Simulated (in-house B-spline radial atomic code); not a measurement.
# Bh⁹⁸⁺: excited configurations

Aim: the energies of several excited configurations of Bh⁹⁸⁺ above a reference configuration, each from its own self-consistent run.

Program: in-house B-spline radial atomic code version 1. Level of theory: Dirac-Hartree-Fock, average of configuration, Fermi nucleus, basis-set limit. These are calculated values, not measurements, unless marked.

**1. What is computed**

| Item | Value |
| --- | --- |
| element | bohrium (Z = 107) |
| charge | +98 |
| electrons | 9 |
| configuration | [He] 2s2 2p5 |
| Hamiltonian | Dirac-Coulomb |
| nucleus | Fermi, rms radius 5.973 fm |

Outer shells as boxes (Hund's rule):

[He] 2s2 2p5
```
[He] core
2s [↑↓]
2p [↑↓][↑↓][↑ ]
```

The boxes draw the filling by Hund's rule, which heavy ions in jj coupling don't follow; these runs average over all states of the configuration.

Settings of the run:

```ini
Z = 107
electrons = 9.0
configuration = [He] 2s2 2p5
hamiltonian = dirac
method = hf
spin_polarised = False
nucleus = fermi
rms_radius = 5.973322202599964
mass_number = 270
atomic_mass = 270.133366
speed_of_light = 137.035999084
```

This reference run was done before. Its total energy is -24806.585084 hartree, and its levels are (the highest eight at most):

```
orbital  occupation  energy (eV)  <r> (bohr)
  1s1/2           2    -182536.3     0.01068
  2s1/2           2     -45321.7     0.04325
  2p1/2     1.66667     -44557.5     0.03398
  2p3/2     3.33333     -35837.7     0.04589
```

**2. Run with [He] 2s1 2p6**

Settings: those of step 1 with these lines changed.

```diff
@@ -2,3 +2,3 @@
 electrons = 9.0
-configuration = [He] 2s2 2p5
+configuration = [He] 2s1 2p6
 hamiltonian = dirac
```

Results of the run (chosen fields of its result record, rounded):

```text
status: converged
scf [iteration, energy, orbital gradient]:
  - [1, -24538.843493, 18.3]
  - [2, -24563.2357094, 0.438]
  - [3, -24563.2451389, 0.214]
  - [4, -24563.2473923, 0.105]
  - [5, -24563.2480995, 0.00225]
  - [6, -24563.2480998, 7.91e-06]
  - [7, -24563.2480998, 1.08e-08]
energy [hartree]: {"total": -24563.2480999, "kinetic": 36240.4338002, "nuclear": -61751.8338513, "coulomb": 1141.89784745, "exact_exchange": -193.745896239}
breit [hartree]: {"gaunt": 46.96226, "retardation": -3.675282, "frequency_dependence": -1.665651}
qed [hartree]: {"self_energy": 58.92365, "uehling": -19.4083, "wichmann_kroll": 1.199046}
recoil [hartree]: 0.03223732
total_with_corrections [hartree]: -24480.8801383
orbitals [hartree, bohr; first row names the columns]:
  - ["name", "occ", "eps", "<r>"]
  - ["1s1/2", 2.0, -6707.226, 0.010683]
  - ["2s1/2", 1.0, -1667.3229, 0.043235]
  - ["2p1/2", 2.0, -1636.318, 0.033972]
  - ["2p3/2", 4.0, -1315.1713, 0.045924]
sum_r [bohr^k]: {"-1": 577.602, "1": 0.3162408, "2": 0.01587315}
energy_minus_base [hartree]: 243.336984
energy_minus_base_with_corrections [hartree]: 240.936803
```

Wall time 0.13 s (1 thread, shared host).

energy_minus_base is the energy less that of the reference run.

**3. [He] 2s2 2p4 3d1**

Settings: those of step 2 with these lines changed.

```diff
@@ -2,3 +2,3 @@
 electrons = 9.0
-configuration = [He] 2s1 2p6
+configuration = [He] 2s2 2p4 3d1
 hamiltonian = dirac
```

Main fields:

```text
status: converged
scf [iteration, energy, orbital gradient]:
  - [1, -23924.2854464, 12.7]
  - [2, -23946.6966455, 0.172]
  - [3, -23946.7023864, 0.0843]
  - [4, -23946.7037673, 0.0413]
  - [5, -23946.7042045, 0.000869]
  - [6, -23946.7042046, 2.12e-06]
  - [7, -23946.7042046, 1.6e-08]
energy [hartree]: {"total": -23946.7042046, "kinetic": 35929.3956079, "nuclear": -60724.5058284, "coulomb": 1024.56272027, "exact_exchange": -176.156704441}
breit [hartree]: {"gaunt": 42.19474, "retardation": -3.038444, "frequency_dependence": -1.067916}
qed [hartree]: {"self_energy": 62.25352, "uehling": -20.75217, "wichmann_kroll": 1.269895}
recoil [hartree]: 0.03599956
total_with_corrections [hartree]: -23865.8085826
orbitals [hartree, bohr; first row names the columns]:
  - ["name", "occ", "eps", "<r>"]
  - ["1s1/2", 2.0, -6726.1868, 0.010672]
  - ["2s1/2", 2.0, -1673.7207, 0.043136]
  - ["2p1/2", 1.3333, -1648.7166, 0.033856]
  - ["2p3/2", 2.6667, -1326.1421, 0.045708]
  - ["3d3/2", 0.4, -574.80579, 0.097241]
  - ["3d5/2", 0.6, -556.48849, 0.10229]
sum_r [bohr^k]: {"-1": 568.0402, "1": 0.3749156, "2": 0.02523032}
energy_minus_base [hartree]: 859.880879
energy_minus_base_with_corrections [hartree]: 856.008358
```

Run time: 0.25 s. Hardware: 1 thread, shared host.

**4. Configuration [He] 2s2 2p4 4s1**

Settings: those of step 3 with these lines changed.

```diff
@@ -2,3 +2,3 @@
 electrons = 9.0
-configuration = [He] 2s2 2p4 3d1
+configuration = [He] 2s2 2p4 4s1
 hamiltonian = dirac
```

Main fields:

```text
status: converged
scf [iteration, energy, orbital gradient]:
  - [1, -23726.5897297, 13.0]
  - [2, -23749.1114938, 0.223]
  - [3, -23749.117264, 0.109]
  - [4, -23749.1186538, 0.0536]
  - [5, -23749.1190945, 0.000971]
  - [6, -23749.1190947, 1.18e-06]
  - [7, -23749.1190947, 1.64e-08]
energy [hartree]: {"total": -23749.1190947, "kinetic": 35852.6995714, "nuclear": -60412.7187391, "coulomb": 986.521124859, "exact_exchange": -175.621051876}
breit [hartree]: {"gaunt": 42.15435, "retardation": -2.996577, "frequency_dependence": -1.057467}
qed [hartree]: {"self_energy": 62.74446, "uehling": -20.93234, "wichmann_kroll": 1.279969}
recoil [hartree]: 0.03619598
total_with_corrections [hartree]: -23667.8905054
orbitals [hartree, bohr; first row names the columns]:
  - ["name", "occ", "eps", "<r>"]
  - ["1s1/2", 2.0, -6730.691, 0.010672]
  - ["2s1/2", 2.0, -1678.5815, 0.043118]
  - ["2p1/2", 1.3333, -1653.4742, 0.033847]
  - ["2p3/2", 2.6667, -1330.8057, 0.04568]
  - ["4s1/2", 1.0, -366.22639, 0.20096]
sum_r [bohr^k]: {"-1": 565.1313, "1": 0.475482, "2": 0.05949407}
energy_minus_base [hartree]: 1057.46599
energy_minus_base_with_corrections [hartree]: 1053.92644
```

It took 0.2 s on 1 thread, shared host.

**5. [He] 2s1 2p5 4d1**

Settings: those of step 4 with these lines changed.

```diff
@@ -2,3 +2,3 @@
 electrons = 9.0
-configuration = [He] 2s2 2p4 4s1
+configuration = [He] 2s1 2p5 4d1
 hamiltonian = dirac
```

Main fields:

```text
status: converged
scf [iteration, energy, orbital gradient]:
  - [1, -23434.1804363, 18.8]
  - [2, -23458.3210083, 0.402]
  - [3, -23458.3282688, 0.197]
  - [4, -23458.3300125, 0.0967]
  - [5, -23458.3305633, 0.00186]
  - [6, -23458.3305635, 3.15e-06]
  - [7, -23458.3305635, 9.87e-09]
energy [hartree]: {"total": -23458.3305635, "kinetic": 34716.3445415, "nuclear": -58990.9465001, "coulomb": 981.83621111, "exact_exchange": -165.564816023}
breit [hartree]: {"gaunt": 42.55279, "retardation": -3.186388, "frequency_dependence": -1.398518}
qed [hartree]: {"self_energy": 58.25242, "uehling": -19.29094, "wichmann_kroll": 1.189565}
recoil [hartree]: 0.03258995
total_with_corrections [hartree]: -23380.1790433
orbitals [hartree, bohr; first row names the columns]:
  - ["name", "occ", "eps", "<r>"]
  - ["1s1/2", 2.0, -6730.3926, 0.010677]
  - ["2s1/2", 1.0, -1680.2527, 0.043105]
  - ["2p1/2", 1.6667, -1652.4264, 0.033836]
  - ["2p3/2", 3.3333, -1328.9449, 0.045708]
  - ["4d3/2", 0.4, -321.87888, 0.19861]
  - ["4d5/2", 0.6, -314.01526, 0.20485]
sum_r [bohr^k]: {"-1": 551.7974, "1": 0.4755682, "2": 0.06065104}
energy_minus_base [hartree]: 1348.25452
energy_minus_base_with_corrections [hartree]: 1341.6379
```

Run time: 0.27 s. Hardware: 1 thread, shared host.

**6. Run with [He] 2s2 2p4 3p1**

Settings: those of step 5 with these lines changed.

```diff
@@ -2,3 +2,3 @@
 electrons = 9.0
-configuration = [He] 2s1 2p5 4d1
+configuration = [He] 2s2 2p4 3p1
 hamiltonian = dirac
```

Main fields:

```text
status: converged
scf [iteration, energy, orbital gradient]:
  - [1, -23974.3997819, 12.6]
  - [2, -23996.8432592, 0.226]
  - [3, -23996.8499102, 0.11]
  - [4, -23996.8515066, 0.054]
  - [5, -23996.8520107, 0.00115]
  - [6, -23996.8520109, 3e-06]
  - [7, -23996.8520109, 1.13e-08]
energy [hartree]: {"total": -23996.8520109, "kinetic": 36106.0941303, "nuclear": -60951.7411477, "coulomb": 1025.25292753, "exact_exchange": -176.457921009}
breit [hartree]: {"gaunt": 42.93254, "retardation": -3.134179, "frequency_dependence": -1.13615}
qed [hartree]: {"self_energy": 62.47692, "uehling": -20.79367, "wichmann_kroll": 1.273153}
recoil [hartree]: 0.03568875
total_with_corrections [hartree]: -23915.197713
orbitals [hartree, bohr; first row names the columns]:
  - ["name", "occ", "eps", "<r>"]
  - ["1s1/2", 2.0, -6724.8997, 0.010674]
  - ["2s1/2", 2.0, -1674.0784, 0.043145]
  - ["2p1/2", 1.3333, -1648.9032, 0.033855]
  - ["2p3/2", 2.6667, -1326.6001, 0.045698]
  - ["3p1/2", 0.33333, -674.83776, 0.098256]
  - ["3p3/2", 0.66667, -583.52539, 0.11597]
sum_r [bohr^k]: {"-1": 570.1646, "1": 0.3847019, "2": 0.02786603}
energy_minus_base [hartree]: 809.733073
energy_minus_base_with_corrections [hartree]: 806.619228
```

Wall time 0.18 s (1 thread, shared host).

**7. The excitation energies**

| net move | configuration | energy above the reference (eV) | with Breit, QED, recoil (eV) | largest <r> (bohr) |
| --- | --- | --- | --- | --- |
| 2s → 2p | [He] 2s1 2p6 | 6621.54 | 6556.22 | 0.0459 |
| 2p → 3p | [He] 2s2 2p4 3p1 | 22034.0 | 21949.2 | 0.116 |
| 2p → 3d | [He] 2s2 2p4 3d1 | 23398.6 | 23293.2 | 0.102 |
| 2p → 4s | [He] 2s2 2p4 4s1 | 28775.1 | 28678.8 | 0.201 |
| 2s → 4d | [He] 2s1 2p5 4d1 | 36687.9 | 36507.8 | 0.205 |

Quantum defects of the promoted electron, δ = n − ζ/√(−2ε) with ζ = 99 and ε its orbital energy in hartree:

| promotion | δ |
| --- | --- |
| 2p → 3p | 0.175 |
| 2p → 3d | 0.052 |
| 2p → 4s | 0.342 |
| 2s → 4d | 0.069 |

The lowest of them is 2s → 2p at 6621.54 eV and the highest 2s → 4d at 36687.9 eV. Koopmans' estimate of the ionisation threshold is 35837.7 eV; 1 configuration exceeds it by over 2 % and could autoionise. Of those tabulated, the defect is largest for 4s (0.34) and least for 3d (0.05); at this charge much of the defect is relativistic. Two partly filled shells share a symmetry and can mix in the average, which may lower the energy, for: 2p → 3p. These are averages over configurations, without correlation, not spectroscopic levels.
